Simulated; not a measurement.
# ScHO2: the cell at several levels of theory, part 2 of 2

Plane waves. The steps go on from the part before.

### Step 3. r2SCAN: cell and atoms

It starts from the cell of step 2.

The input, input.yaml:

```yaml
crystal:
  lattice:
    - [10.3648908876, 0.0, 0.0]
    - [0.0, 3.233923219, 0.0]
    - [0.0, 0.0, 4.8189849145]
  atoms:
    - { symbol: Sc, position: [0.3544867115, 0.25, 0.4275406563] }
    - { symbol: Sc, position: [0.8544867115, 0.25, 0.0724593437] }
    - { symbol: Sc, position: [0.6455132885, 0.75, 0.5724593437] }
    - { symbol: Sc, position: [0.1455132885, 0.75, 0.9275406563] }
    - { symbol: H, position: [0.5912280918, 0.25, 0.1173150454] }
    - { symbol: H, position: [0.0912280918, 0.25, 0.3826849546] }
    - { symbol: H, position: [0.4087719082, 0.75, 0.8826849546] }
    - { symbol: H, position: [0.9087719082, 0.75, 0.6173150454] }
    - { symbol: O, position: [0.6947780711, 0.25, 0.8160780234] }
    - { symbol: O, position: [0.1947780711, 0.25, 0.6839219766] }
    - { symbol: O, position: [0.3052219289, 0.75, 0.1839219766] }
    - { symbol: O, position: [0.8052219289, 0.75, 0.3160780234] }
    - { symbol: O, position: [0.5594843594, 0.25, 0.3118526733] }
    - { symbol: O, position: [0.0594843594, 0.25, 0.1881473267] }
    - { symbol: O, position: [0.4405156406, 0.75, 0.6881473267] }
    - { symbol: O, position: [0.9405156406, 0.75, 0.8118526733] }
kpoints:
  mp_grid: { grid: [2, 8, 6] }
hamiltonian:
  xc: r2scan
scf:
  occupations: { method: fermi_dirac, width: 0.02 }
relax:
  f_tol: 0.005
  cell: {}
```

Log:

```text
Engine: dft, x86_64-unknown-linux-gnu
Pseudopotentials: kind: paw
Pseudopotential: Sc, paw, valence charge 11, recommended cutoff 500 eV (meta_gga), Sc.paw
Pseudopotential: H, paw, valence charge 1, recommended cutoff 500 eV (meta_gga), H.paw
Pseudopotential: O, paw, valence charge 6, recommended cutoff 500 eV (meta_gga), O.paw
Functional definition: r2SCAN
  parameter k0 = 0.174
  parameter k1 = 0.065
  parameter a1 = 4.9479
  exchange = r2scan_x(k0 = k0, k1 = k1, a1 = a1)
  correlation = r2scan_c
Crystal: 16 atoms, lattice volume = 161.529 Å³
Basis set: ecut = 500 eV, 4103 PW (Γ), exchange–correlation on 320×96×144 points (64 copies of the dense FFT grid, shifted against one another)
Bands: 64, of which v1, the nominal top of the filled ones, is band 48 counted from 1 (47 counted from 0)
Symmetry: 8 space group operations
Space group: Pnma (ITA 62), of the structure as read, at distance tolerance 5.4e-5 Å
k-points: 40 of 96
Non-local potential: Sc, projectors of the file, l = 0: 3, l = 1: 2, l = 2: 3, l = 3: 1
Non-local potential: H, projectors of the file, l = 0: 2, l = 1: 1
Non-local potential: O, projectors of the file, l = 0: 2, l = 1: 2, l = 2: 1
PAW form: soft (Blöchl's): semilocal exchange-correlation on the pseudo side does not see the compensation charge
PAW frozen core: Sc, regenerated for the run's functional (the file was generated under x = pbe(κ = 0.804, μ = 0.2195149727645171), c = pbe(β = 0.06672455060314922))
PAW frozen core: O, regenerated for the run's functional (the file was generated under x = pbe(κ = 0.804, μ = 0.2195149727645171), c = pbe(β = 0.06672455060314922))
PAW one-centre angular grid: Sc, 590 points (default); XC on 160 Gauss nodes
PAW one-centre angular grid: H, 302 points (default); XC on 160 Gauss nodes
PAW one-centre angular grid: O, 302 points (default); XC on 160 Gauss nodes
Initial density: superposition of atomic densities (neutral atoms: chi_scale 0, normalization atom), corrected by the library's trained network
Initial wavefunctions: pseudopotential atomic-orbital guess
Functional: x = r2scan, c = r2scan; τ floored in thin density (d = 2e-4 eV/Å³)
SCF iter   1: F=—  HF=-13199.030135 eV  |F-HF|=—  |Δ(HF+E_count)|=         —  Δρ=1.31e-2  dr2=3.08e-1  dr2_τ=7.34e-1  ethr=1.77e-3  ⟨swp⟩=6.3  Hψ=10119  notcnv=0
preconditioner: auto → Resta (q_TF=auto, 2.502 Å⁻¹)  ε∞=3.2  [insulator: Δε(μ)=5.544 eV  Ē_g=18.323 eV  σ=0.020 eV  W_gap=1.00  n_scr=44 (ndim 8)  ℏωp=27.4 eV  f_vac=0.053  D(μ)=0.00/eV (n_scr^D=0)  ε∞_Penn≈3.2]
SCF iter   2: F=—  HF=-13199.119209 eV  |F-HF|=—  |Δ(HF+E_count)|=   8.91e-2  Δρ=5.90e-3  dr2=2.32e-2  dr2_τ=1.06e-2  ethr=3.21e-4  ⟨swp⟩=3.0  Hψ=4775  notcnv=0  defer=320
SCF iter   3: F=—  HF=-13199.119346 eV  |F-HF|=—  |Δ(HF+E_count)|=   1.37e-4  Δρ=2.36e-3  dr2=5.19e-3  dr2_τ=6.39e-4  ethr=2.41e-5  ⟨swp⟩=2.7  Hψ=5023  notcnv=0  defer=80
automatic band count: iteration 3 solves 58 bands in place of 64: the levels show a gap, and the empty bands left out lie too high to hold charge; the band table lists the bands solved (type scf.n_extra_bands for more)
SCF iter   4: F=—  HF=-13199.119659 eV  |F-HF|=—  |Δ(HF+E_count)|=   3.13e-4  Δρ=6.32e-4  dr2=3.66e-4  dr2_τ=9.78e-5  ethr=5.41e-6  ⟨swp⟩=2.9  Hψ=4757  notcnv=0  defer=80
SCF iter   5: F=—  HF=-13199.119171 eV  |F-HF|=—  |Δ(HF+E_count)|=   4.88e-4  Δρ=2.42e-4  dr2=6.08e-5  dr2_τ=1.47e-5  ethr=3.82e-7  ⟨swp⟩=2.9  Hψ=4094  notcnv=0  defer=80
SCF iter   6: F=—  HF=-13199.119572 eV  |F-HF|=—  |Δ(HF+E_count)|=   4.02e-4  Δρ=4.78e-5  dr2=2.68e-6  dr2_τ=3.02e-7  ethr=6.33e-8  ⟨swp⟩=2.0  Hψ=3592  notcnv=0  defer=80
SCF iter   7: F=—  HF=-13199.119575 eV  |F-HF|=—  |Δ(HF+E_count)|=   2.27e-6  Δρ=1.29e-5  dr2=2.97e-7  dr2_τ=1.62e-8  ethr=2.79e-9  ⟨swp⟩=2.3  Hψ=4281  notcnv=0  defer=80
SCF iter   8: F=-13199.119575 eV  HF=-13199.119575 eV  |F-HF|=2.24e-9  |Δ(HF+E_count)|=   9.94e-9  Δρ=1.96e-6  dr2=6.03e-9  dr2_τ=4.06e-10  ethr=1.04e-10  ⟨swp⟩=5.0  Hψ=7823  notcnv=0
SCF 1 converged in 8 iterations: F = -13199.119575 eV  dr2 = 6.03e-9
relax step   1: F+E_penalty+E_count = -13199.11957465 eV  Δ(F+E_penalty+E_count) = +0.000e0 eV  max|allowed force component| = 3.835e-1 eV/Å  Δτ_max = 0.0000 Å  P = -3.490 GPa  Ω = 161.529 Å³  (8 SCF iters, dr2 threshold 1.00e-7 eV, accepted)
Crystal: 16 atoms, lattice volume = 158.254 Å³
Basis set: ecut = 500 eV, 4027 PW (Γ), exchange–correlation on 320×96×144 points (64 copies of the dense FFT grid, shifted against one another)
Initial density: handed on by an earlier stage of this run
Initial wavefunctions: those handed on with the density
iter 1 solved again at ethr=1.65e-5 eV; its pass at ethr=3.10e-3 eV (dr2=1.59e-2 eV) is discarded
SCF iter   1: F=—  HF=-13199.123652 eV  |F-HF|=—  |Δ(HF+E_count)|=         —  Δρ=3.65e-3  dr2=1.53e-2  dr2_τ=1.10e-1  ethr=1.65e-5  ⟨swp⟩=2.0  Hψ=12280  notcnv=0
automatic band count: iteration 1 solves 58 bands in place of 64: the levels show a gap, and the empty bands left out lie too high to hold charge; the band table lists the bands solved (type scf.n_extra_bands for more)
preconditioner: auto → Resta (q_TF=auto, 2.510 Å⁻¹)  ε∞=3.5  [insulator: Δε(μ)=5.213 eV  Ē_g=17.655 eV  σ=0.020 eV  W_gap=1.00  n_scr=44 (ndim 8)  ℏωp=27.7 eV  f_vac=0.042  D(μ)=0.00/eV (n_scr^D=0)  ε∞_Penn≈3.5]
SCF iter   2: F=—  HF=-13199.160943 eV  |F-HF|=—  |Δ(HF+E_count)|=   3.73e-2  Δρ=1.78e-3  dr2=3.88e-3  dr2_τ=3.61e-4  ethr=1.59e-5  ⟨swp⟩=2.3  Hψ=4410  notcnv=0
SCF iter   3: F=—  HF=-13199.161444 eV  |F-HF|=—  |Δ(HF+E_count)|=   5.01e-4  Δρ=5.84e-4  dr2=4.95e-4  dr2_τ=6.24e-5  ethr=4.04e-6  ⟨swp⟩=2.1  Hψ=3738  notcnv=0
SCF iter   4: F=—  HF=-13199.161326 eV  |F-HF|=—  |Δ(HF+E_count)|=   1.18e-4  Δρ=1.77e-4  dr2=4.24e-5  dr2_τ=4.13e-6  ethr=5.16e-7  ⟨swp⟩=2.0  Hψ=3600  notcnv=0
SCF iter   5: F=—  HF=-13199.161338 eV  |F-HF|=—  |Δ(HF+E_count)|=   1.19e-5  Δρ=8.31e-5  dr2=9.61e-6  dr2_τ=1.27e-6  ethr=4.41e-8  ⟨swp⟩=2.6  Hψ=4488  notcnv=0
SCF iter   6: F=—  HF=-13199.161337 eV  |F-HF|=—  |Δ(HF+E_count)|=   9.86e-7  Δρ=3.66e-5  dr2=1.63e-6  dr2_τ=2.55e-7  ethr=1.00e-8  ⟨swp⟩=2.1  Hψ=3447  notcnv=0
SCF iter   7: F=-13199.161337 eV  HF=-13199.161337 eV  |F-HF|=2.95e-8  |Δ(HF+E_count)|=   7.61e-8  Δρ=8.21e-6  dr2=8.63e-8  dr2_τ=1.01e-8  ethr=1.67e-9  ⟨swp⟩=4.1  Hψ=6828  notcnv=0
SCF 2 converged in 7 iterations: F = -13199.161337 eV  dr2 = 8.63e-8
relax step   2: F+E_penalty+E_count = -13199.16133732 eV  Δ(F+E_penalty+E_count) = -4.176e-2 eV  max|allowed force component| = 1.211e-1 eV/Å  Δτ_max = 0.0199 Å  P = -0.425 GPa  Ω = 158.254 Å³  energy of the carried Pulay correction = +2.461e-3 eV  (7 SCF iters, dr2 threshold 1.60e-6 eV, accepted)
Crystal: 16 atoms, lattice volume = 157.970 Å³
Basis set: ecut = 500 eV, 4011 PW (Γ), exchange–correlation on 320×96×144 points (64 copies of the dense FFT grid, shifted against one another)
iter 1 solved again at ethr=6.39e-7 eV; its pass at ethr=3.10e-3 eV (dr2=6.13e-4 eV) is discarded
SCF iter   1: F=—  HF=-13199.162102 eV  |F-HF|=—  |Δ(HF+E_count)|=         —  Δρ=8.63e-4  dr2=5.34e-4  dr2_τ=5.25e-3  ethr=6.39e-7  ⟨swp⟩=2.9  Hψ=11708  notcnv=0
automatic band count: iteration 1 solves 58 bands in place of 64: the levels show a gap, and the empty bands left out lie too high to hold charge; the band table lists the bands solved (type scf.n_extra_bands for more)
preconditioner: auto → Resta (q_TF=auto, 2.511 Å⁻¹)  ε∞=3.5  [insulator: Δε(μ)=5.243 eV  Ē_g=17.668 eV  σ=0.020 eV  W_gap=1.00  n_scr=44 (ndim 8)  ℏωp=27.7 eV  f_vac=0.048  D(μ)=0.00/eV (n_scr^D=0)  ε∞_Penn≈3.5]
SCF iter   2: F=—  HF=-13199.163014 eV  |F-HF|=—  |Δ(HF+E_count)|=   9.12e-4  Δρ=4.19e-4  dr2=1.04e-4  dr2_τ=1.60e-5  ethr=5.57e-7  ⟨swp⟩=2.0  Hψ=4016  notcnv=0
SCF iter   3: F=—  HF=-13199.163014 eV  |F-HF|=—  |Δ(HF+E_count)|=   5.20e-7  Δρ=1.37e-4  dr2=1.92e-5  dr2_τ=3.27e-6  ethr=1.08e-7  ⟨swp⟩=2.5  Hψ=4117  notcnv=0
SCF iter   4: F=-13199.163014 eV  HF=-13199.163014 eV  |F-HF|=2.40e-7  |Δ(HF+E_count)|=   5.74e-7  Δρ=3.42e-5  dr2=1.24e-6  dr2_τ=1.66e-7  ethr=1.55e-9  ⟨swp⟩=3.9  Hψ=9703  notcnv=0
SCF 3 converged in 4 iterations: F = -13199.163014 eV  dr2 = 1.24e-6
relax step   3: F+E_penalty+E_count = -13199.16301392 eV  Δ(F+E_penalty+E_count) = -1.677e-3 eV  max|allowed force component| = 5.075e-2 eV/Å  Δτ_max = 0.0044 Å  P = +0.084 GPa  Ω = 157.970 Å³  energy of the carried Pulay correction = +2.677e-3 eV  (4 SCF iters, dr2 threshold 1.49e-6 eV, accepted)
[... 12 lines left out ...]
relax step   4: F+E_penalty+E_count = -13199.16348375 eV  Δ(F+E_penalty+E_count) = -4.698e-4 eV  max|allowed force component| = 1.438e-2 eV/Å  Δτ_max = 0.0038 Å  P = +0.072 GPa  Ω = 158.028 Å³  energy of the carried Pulay correction = +2.632e-3 eV  (6 SCF iters, dr2 threshold 1.61e-7 eV, accepted)
[... 12 lines left out ...]
relax step   5: F+E_penalty+E_count = -13199.16378281 eV  Δ(F+E_penalty+E_count) = -2.991e-4 eV  max|allowed force component| = 1.440e-2 eV/Å  Δτ_max = 0.0069 Å  P = +0.024 GPa  Ω = 158.187 Å³  energy of the carried Pulay correction = +2.511e-3 eV  (7 SCF iters, dr2 threshold 1.34e-8 eV, accepted)
[... 12 lines left out ...]
relax step   6: F+E_penalty+E_count = -13199.16385451 eV  Δ(F+E_penalty+E_count) = -7.169e-5 eV  max|allowed force component| = 5.980e-3 eV/Å  Δτ_max = 0.0053 Å  P = +0.005 GPa  Ω = 158.280 Å³  energy of the carried Pulay correction = +2.441e-3 eV  (7 SCF iters, dr2 threshold 1.30e-8 eV, accepted)
[... 12 lines left out ...]
relax step   7: F+E_penalty+E_count = -13199.16385209 eV  Δ(F+E_penalty+E_count) = +2.414e-6 eV  max|allowed force component| = 2.988e-3 eV/Å  Δτ_max = 0.0008 Å  P = -0.003 GPa  Ω = 158.291 Å³  energy of the carried Pulay correction = +2.433e-3 eV  (6 SCF iters, dr2 threshold 2.24e-9 eV, accepted)
Initial wavefunctions: pseudopotential atomic-orbital guess (no wavefunctions were taken with the density)
iter 1 solved again at ethr=6.59e-8 eV; its pass at ethr=3.10e-3 eV (dr2=6.33e-5 eV) is discarded
SCF iter   1: F=—  HF=-13199.161057 eV  |F-HF|=—  |Δ(HF+E_count)|=         —  Δρ=6.96e-5  dr2=7.43e-7  dr2_τ=4.10e-6  ethr=6.59e-8  ⟨swp⟩=4.6  Hψ=17704  notcnv=0
preconditioner: auto → Resta (q_TF=auto, 2.510 Å⁻¹)  ε∞=3.3  [insulator: Δε(μ)=5.226 eV  Ē_g=18.224 eV  σ=0.020 eV  W_gap=1.00  n_scr=44 (ndim 8)  ℏωp=27.7 eV  f_vac=0.049  D(μ)=0.00/eV (n_scr^D=0)  ε∞_Penn≈3.3]
SCF iter   2: F=—  HF=-13199.161398 eV  |F-HF|=—  |Δ(HF+E_count)|=   3.40e-4  Δρ=3.62e-5  dr2=2.09e-7  dr2_τ=2.70e-7  ethr=7.74e-10  ⟨swp⟩=2.4  Hψ=4578  notcnv=0
SCF iter   3: F=—  HF=-13199.161398 eV  |F-HF|=—  |Δ(HF+E_count)|=   5.00e-7  Δρ=6.98e-6  dr2=5.44e-8  dr2_τ=1.02e-8  ethr=2.18e-10  ⟨swp⟩=2.1  Hψ=4007  notcnv=0
SCF iter   4: F=—  HF=-13199.161398 eV  |F-HF|=—  |Δ(HF+E_count)|=   9.98e-9  Δρ=1.12e-6  dr2=1.00e-9  dr2_τ=3.02e-10  ethr=5.67e-11  ⟨swp⟩=2.0  Hψ=3670  notcnv=0
SCF iter   5: F=—  HF=-13199.161398 eV  |F-HF|=—  |Δ(HF+E_count)|=  3.93e-10  Δρ=4.56e-7  dr2=2.21e-10  dr2_τ=5.25e-11  ethr=1.00e-12  ⟨swp⟩=6.6  Hψ=9979  notcnv=0
SCF iter   6: F=-13199.161398 eV  HF=-13199.161398 eV  |F-HF|=7.28e-12  |Δ(HF+E_count)|=  3.46e-11  Δρ=9.60e-8  dr2=8.79e-12  dr2_τ=1.81e-12  ethr=1.00e-12  ⟨swp⟩=5.0  Hψ=7313  notcnv=0
SCF 8 converged in 6 iterations: F = -13199.161398 eV  dr2 = 8.79e-12
relax step   8: F+E_penalty+E_count = -13199.16139822 eV  Δ(F+E_penalty+E_count) = +2.454e-3 eV  max|allowed force component| = 2.885e-3 eV/Å  Δτ_max = 0.0000 Å  P = +0.004 GPa  Ω = 158.291 Å³  stress off target by 1.13e-2 GPa  SCF on the basis re-selected at this cell (its energy is not comparable with the rows above)  (6 SCF iters)
basis re-selected at this cell: Δ(F+E_penalty+E_count) = +2.454e-3 eV, ΔP = +0.007 GPa vs the last step (what re-selecting the basis moved, of the pressure what is left beyond the Pulay correction that the steps carried, after the strain that the cell walked since its last selection, with what the two solves' SCF thresholds leave and, on support functions, any second-order correction that the steps lacked; it is no measure of the basis error at this ecutwfc). This SCF's stress stands 1.13e-2 GPa from its target on what of the cell is left free (relax.cell.stress_tol is 5.00e-2 GPa) and its largest allowed force component is 2.88e-3 eV/Å (relax.f_tol is 5.00e-3 eV/Å): within both
SCF converged after 6 iterations
Free energy (F): -13199.161398 eV
Harris-Foulkes:  -13199.161398 eV  (|F-HF|=7.28e-12)
Internal energy: -13199.161398 eV  (E = F + TS)
E sigma→0 (E₀):  -13199.161398 eV
Fermi energy:    8.394072 eV
--- Per-component energies (eV) ---
  E_band       = -859.914912
  E_kinetic    = 2526.259002
  E_local      = -6455.526071  (includes V_loc(G=0)·N_el)
  E_nonlocal   = 693.954559
  E_hartree    = 2268.370568
  E_xc         = -1035.483744
  E_vxc        = -1481.420602  (∫ρ·V_xc dr)
  E_paw        = -5134.207316  (= ΣΔE_a)
  E_vpaw       = -776.735694  (= ΣTr[D̂ρ^β])
  E_aug_tail   = 0.006583  (compensation charges beyond the density's cutoff)
  E_vtau       = 96.806118  (kinetic-family band-sum trace: ∫τ·v_τ [+ j·A + Jᵃ·Aᵃ] dr)
  E_ewald      = -6061.325485
  E_core_change = -1.209495  (= ΣΔE_core)
  E_smearing   = -0.000000  (= −TS)
  E_closure    = -0.000000  (closes the sum)
  Σ components = -13199.161398   (vs F -13199.161398, Δ=0.00e0)
--- Forces (eV/Å), atoms counted from 1 ---
  atom   1  Sc     0.00160162     0.00000000     0.00129798
  atom   2  Sc     0.00160162     0.00000000    -0.00129798
  atom   3  Sc    -0.00160162     0.00000000    -0.00129798
  atom   4  Sc    -0.00160162     0.00000000     0.00129798
  atom   5  H     -0.00083179    -0.00000000    -0.00045687
  atom   6  H     -0.00083179    -0.00000000     0.00045687
  atom   7  H      0.00083179     0.00000000     0.00045687
  atom   8  H      0.00083179     0.00000000    -0.00045687
  atom   9  O      0.00167893     0.00000000     0.00056706
  atom  10  O      0.00167893     0.00000000    -0.00056706
  atom  11  O     -0.00167893     0.00000000    -0.00056706
  atom  12  O     -0.00167893     0.00000000     0.00056706
  atom  13  O      0.00288478     0.00000000     0.00055403
  atom  14  O      0.00288478     0.00000000    -0.00055403
  atom  15  O     -0.00288478     0.00000000    -0.00055403
  atom  16  O     -0.00288478     0.00000000     0.00055403
  max |Σ_I F_I| component: 1.30e-18 eV/Å
--- Stress (GPa, compression-positive) ---
        0.011284      -0.000000       0.000000
       -0.000000      -0.003974       0.000000
        0.000000       0.000000       0.003725
  P = ⅓ Tr σ = 0.0037 GPa (0.037 kbar)
--- Band table (eV; the first three rows and the last of 40) ---
  k-point 0: bands = ["-43.0279", "-43.0152", "-43.0091", "-42.9963", "-20.9462", "-20.8953", "-20.8783", "-20.7831", "-20.7628", "-20.6886", "-20.6339", "-20.6107", "-20.5512", "-20.5293", "-20.5141", "-20.4921", "-13.2154", "-13.0037", "-12.7455", "-12.7413", "-10.7199", "-10.5526", "-10.4114", "-10.3720", "-0.7157", "-0.3929", "0.6601", "0.7425", "2.5459", "3.0624", "3.2844", "3.6606", "3.8020", "3.8139", "3.9040", "3.9199", "3.9605", "4.0963", "4.1664", "4.2398", "4.3032", "4.6519", "4.7693", "5.0125", "5.4249", "5.4472", "5.4965", "5.7895", "11.0513", "11.1169", "11.3298", "11.4781", "11.7119", "11.7910", "11.9308", "12.1017", "12.2538", "12.3623", "12.4023", "12.4161", "12.5950", "13.3438", "13.5630", "14.0205"]
  k-point 1: bands = ["-43.0266", "-43.0139", "-43.0103", "-42.9976", "-20.9484", "-20.9181", "-20.8641", "-20.7746", "-20.7706", "-20.6941", "-20.6277", "-20.6092", "-20.5486", "-20.5267", "-20.5165", "-20.4945", "-13.1595", "-12.9748", "-12.7384", "-12.7380", "-10.7298", "-10.5767", "-10.4626", "-10.4202", "-0.6033", "-0.3189", "0.6756", "0.7162", "2.4787", "3.0117", "3.1874", "3.4761", "3.6316", "3.7531", "3.8901", "3.9388", "4.0677", "4.1271", "4.2387", "4.3995", "4.4920", "4.7220", "4.8204", "5.1236", "5.2021", "5.4443", "5.4452", "5.7417", "11.0869", "11.1482", "11.3484", "11.3978", "11.7571", "11.8508", "12.0142", "12.1250", "12.2365", "12.3214", "12.4433", "12.6149", "12.7436", "13.1744", "13.8407", "14.0465"]
  k-point 2: bands = ["-43.0231", "-43.0137", "-43.0104", "-43.0010", "-20.9531", "-20.9427", "-20.8491", "-20.8011", "-20.7461", "-20.7074", "-20.6162", "-20.6070", "-20.5417", "-20.5232", "-20.5198", "-20.5013", "-13.0226", "-12.9072", "-12.7481", "-12.7375", "-10.7275", "-10.6249", "-10.5699", "-10.5378", "-0.3541", "-0.1785", "0.6879", "0.7132", "2.4142", "2.7107", "2.9549", "3.3077", "3.5917", "3.6629", "3.8381", "3.9452", "4.0580", "4.2524", "4.3770", "4.7250", "4.7965", "4.8549", "4.9116", "4.9174", "5.3030", "5.3067", "5.4497", "5.4663", "11.1642", "11.2157", "11.2788", "11.3428", "11.8735", "12.0407", "12.1660", "12.1745", "12.1907", "12.2495", "12.4742", "12.5754", "13.2092", "13.5139", "14.0991", "14.1382"]
  k-point 39: bands = ["-42.9811", "-42.9811", "-42.9811", "-42.9811", "-21.0123", "-21.0123", "-21.0123", "-21.0123", "-20.6974", "-20.6974", "-20.6974", "-20.6974", "-20.6447", "-20.6447", "-20.6447", "-20.6447", "-12.7803", "-12.7803", "-12.7803", "-12.7803", "-10.3871", "-10.3871", "-10.3871", "-10.3871", "0.1442", "0.1442", "0.1442", "0.1442", "3.1320", "3.1320", "3.1320", "3.1320", "3.4893", "3.4893", "3.4893", "3.4893", "4.0749", "4.0749", "4.0749", "4.0749", "4.6904", "4.6904", "4.6904", "4.6904", "5.2400", "5.2400", "5.2400", "5.2400", "11.4998", "11.4998", "11.4998", "11.4998", "11.9702", "11.9702", "11.9702", "11.9702", "12.5342", "12.5342", "12.5342", "12.5342", "13.6600", "13.6600", "13.6600", "13.6600"]
--- Relaxed structure (7 steps of the walk, 7 accepted, 1 SCFs on fresh bases) ---
  F+E_penalty+E_count = -13199.16139822 eV   max|allowed force component| = 2.885e-3 eV/Å   (the final SCF, on the basis selected at the relaxed cell)
  cell:  # Å, volume = 158.2913 Å³
    - [10.303606451606987, 1.7777210852080088e-32, 5.177383572899613e-33]
    - [5.546622300904169e-33, 3.2134428042585994, -2.5607476887964242e-18]
    - [2.4071390239362644e-33, -3.81586192574064e-18, 4.780763057276479]
  atoms:
    - { symbol: Sc, position: [0.3544472548687998, 0.25000000000000006, 0.43181496301120326] }
    - { symbol: Sc, position: [0.8544472548687998, 0.25000000000000006, 0.06818503698879687] }
    - { symbol: Sc, position: [0.6455527451312002, 0.7500000000000001, 0.568185036988797] }
    - { symbol: Sc, position: [0.14555274513120012, 0.7500000000000001, 0.9318149630112034] }
    - { symbol: H, position: [0.5889713055832204, 0.25000000000000006, 0.11385561006961822] }
    - { symbol: H, position: [0.08897130558322036, 0.25000000000000006, 0.3861443899303818] }
    - { symbol: H, position: [0.41102869441677947, 0.7500000000000001, 0.8861443899303816] }
    - { symbol: H, position: [0.9110286944167797, 0.7500000000000001, 0.6138556100696182] }
    - { symbol: O, position: [0.6954417226507371, 0.25000000000000006, 0.8108299221988888] }
    - { symbol: O, position: [0.19544172265073714, 0.25000000000000006, 0.6891700778011114] }
    - { symbol: O, position: [0.3045582773492629, 0.7500000000000001, 0.18917007780111134] }
    - { symbol: O, position: [0.8045582773492628, 0.7500000000000001, 0.3108299221988887] }
    - { symbol: O, position: [0.558394810618335, 0.25000000000000006, 0.3083965159132475] }
    - { symbol: O, position: [0.05839481061833494, 0.25000000000000006, 0.19160348408675257] }
    - { symbol: O, position: [0.441605189381665, 0.7500000000000001, 0.6916034840867528] }
    - { symbol: O, position: [0.9416051893816654, 0.7500000000000001, 0.8083965159132475] }
```

It took 25 s on 1 × NVIDIA H100 80GB HBM3 with 2 threads of AMD EPYC 7R13 (Zen 3), shared host; peak host memory 1.2 GiB.

Step by step:

```
step  energy change (meV/atom)  largest force (eV/Å)  pressure (GPa)  volume (Å³/atom)
   1                       0.0                0.3835           -3.49            10.096
   2                      -2.6                0.1211           -0.43             9.891
   3                      -2.7                0.0507            0.08             9.873
   4                      -2.7                0.0144            0.07             9.877
   5                      -2.8                0.0144            0.02             9.887
   6                      -2.8                0.0060            0.00             9.892
   7                      -2.8                0.0030            0.00             9.893
   8                      -2.6                0.0029            0.00             9.893
```

Step 8 solves the same cell on a plane-wave basis chosen anew, so the energy can jump there without a move.

The table lists every geometry solved, with passes on a fresh basis, whose energies don't compare exactly with the rows above.

|  | before | after | change |
| --- | --- | --- | --- |
| a (Å) | 10.365 | 10.304 | -0.59 % |
| b (Å) | 3.234 | 3.213 | -0.63 % |
| c (Å) | 4.819 | 4.781 | -0.79 % |
| volume (Å³/atom) | 10.096 | 9.893 | -2.00 % |
| shortest distance (Å) | 0.994 | 0.982 | -1.16 % |
| space group | Pnma | Pnma | same |

### Step 4. The cells side by side

This closing draws on all 2 parts.

```
 level   a (Å)  b (Å)  c (Å)  volume (Å³/atom)  space group  SCF geometries
   PBE  10.365  3.234  4.819            10.096         Pnma              12
r2SCAN  10.304  3.213  4.781             9.893         Pnma               8
```

What this shows: From the start to the first minimum the volume moved by +2.0 %. r2SCAN gives the smallest cell and PBE the largest; they differ by 2.0 % in volume, a mean of 0.7 % in length.
